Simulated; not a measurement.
# MnCo: the effect of functional

MnCo:

```
Co Mn
1.0
     2.87250    0.00000    0.00000
     0.00000    2.87250    0.00000
     0.00000    0.00000    2.87250
Co Mn
1 1
Direct
  0.50000 0.50000 0.50000
  0.00000 0.00000 0.00000
```

The cell comes from a database or a generator and needn't be the stable form of this composition.

The cell isn't the ideal one: volume scaled by 1.02.

Alike in all runs:

```yaml
Program: an electronic-structure code
Task: single point
Potentials_or_basis: all-electron LAPW, scalar-relativistic
Cutoff: 305 eV (chosen from the basis error)
Basis_error_allowed: 0.001 eV/atom
k_mesh: 9 × 9 × 9
Occupations: fermi-dirac, width 0.05 eV
Spin: collinear spin, ferromagnetic start
Starting_moments: "[2.0, 4.0] μB"
```

```csv
functional,pressure (GPa),moment (μB)
LDA,-20.3,4.02
PBEsol,-12.8,4.04
r2SCAN,?,?
```

Q: What does the run with functional r2SCAN give?

A: Pressure -5.8 GPa; moment 4.06 μB.

Run times: 3 timed runs behind this (inputs of 2 atoms) took 24 to 60 s of wall time each, on 2 threads of Intel Xeon Platinum 8259CL (Skylake/Cascade Lake). The hosts were shared, so the times are rough. The program was a development build.
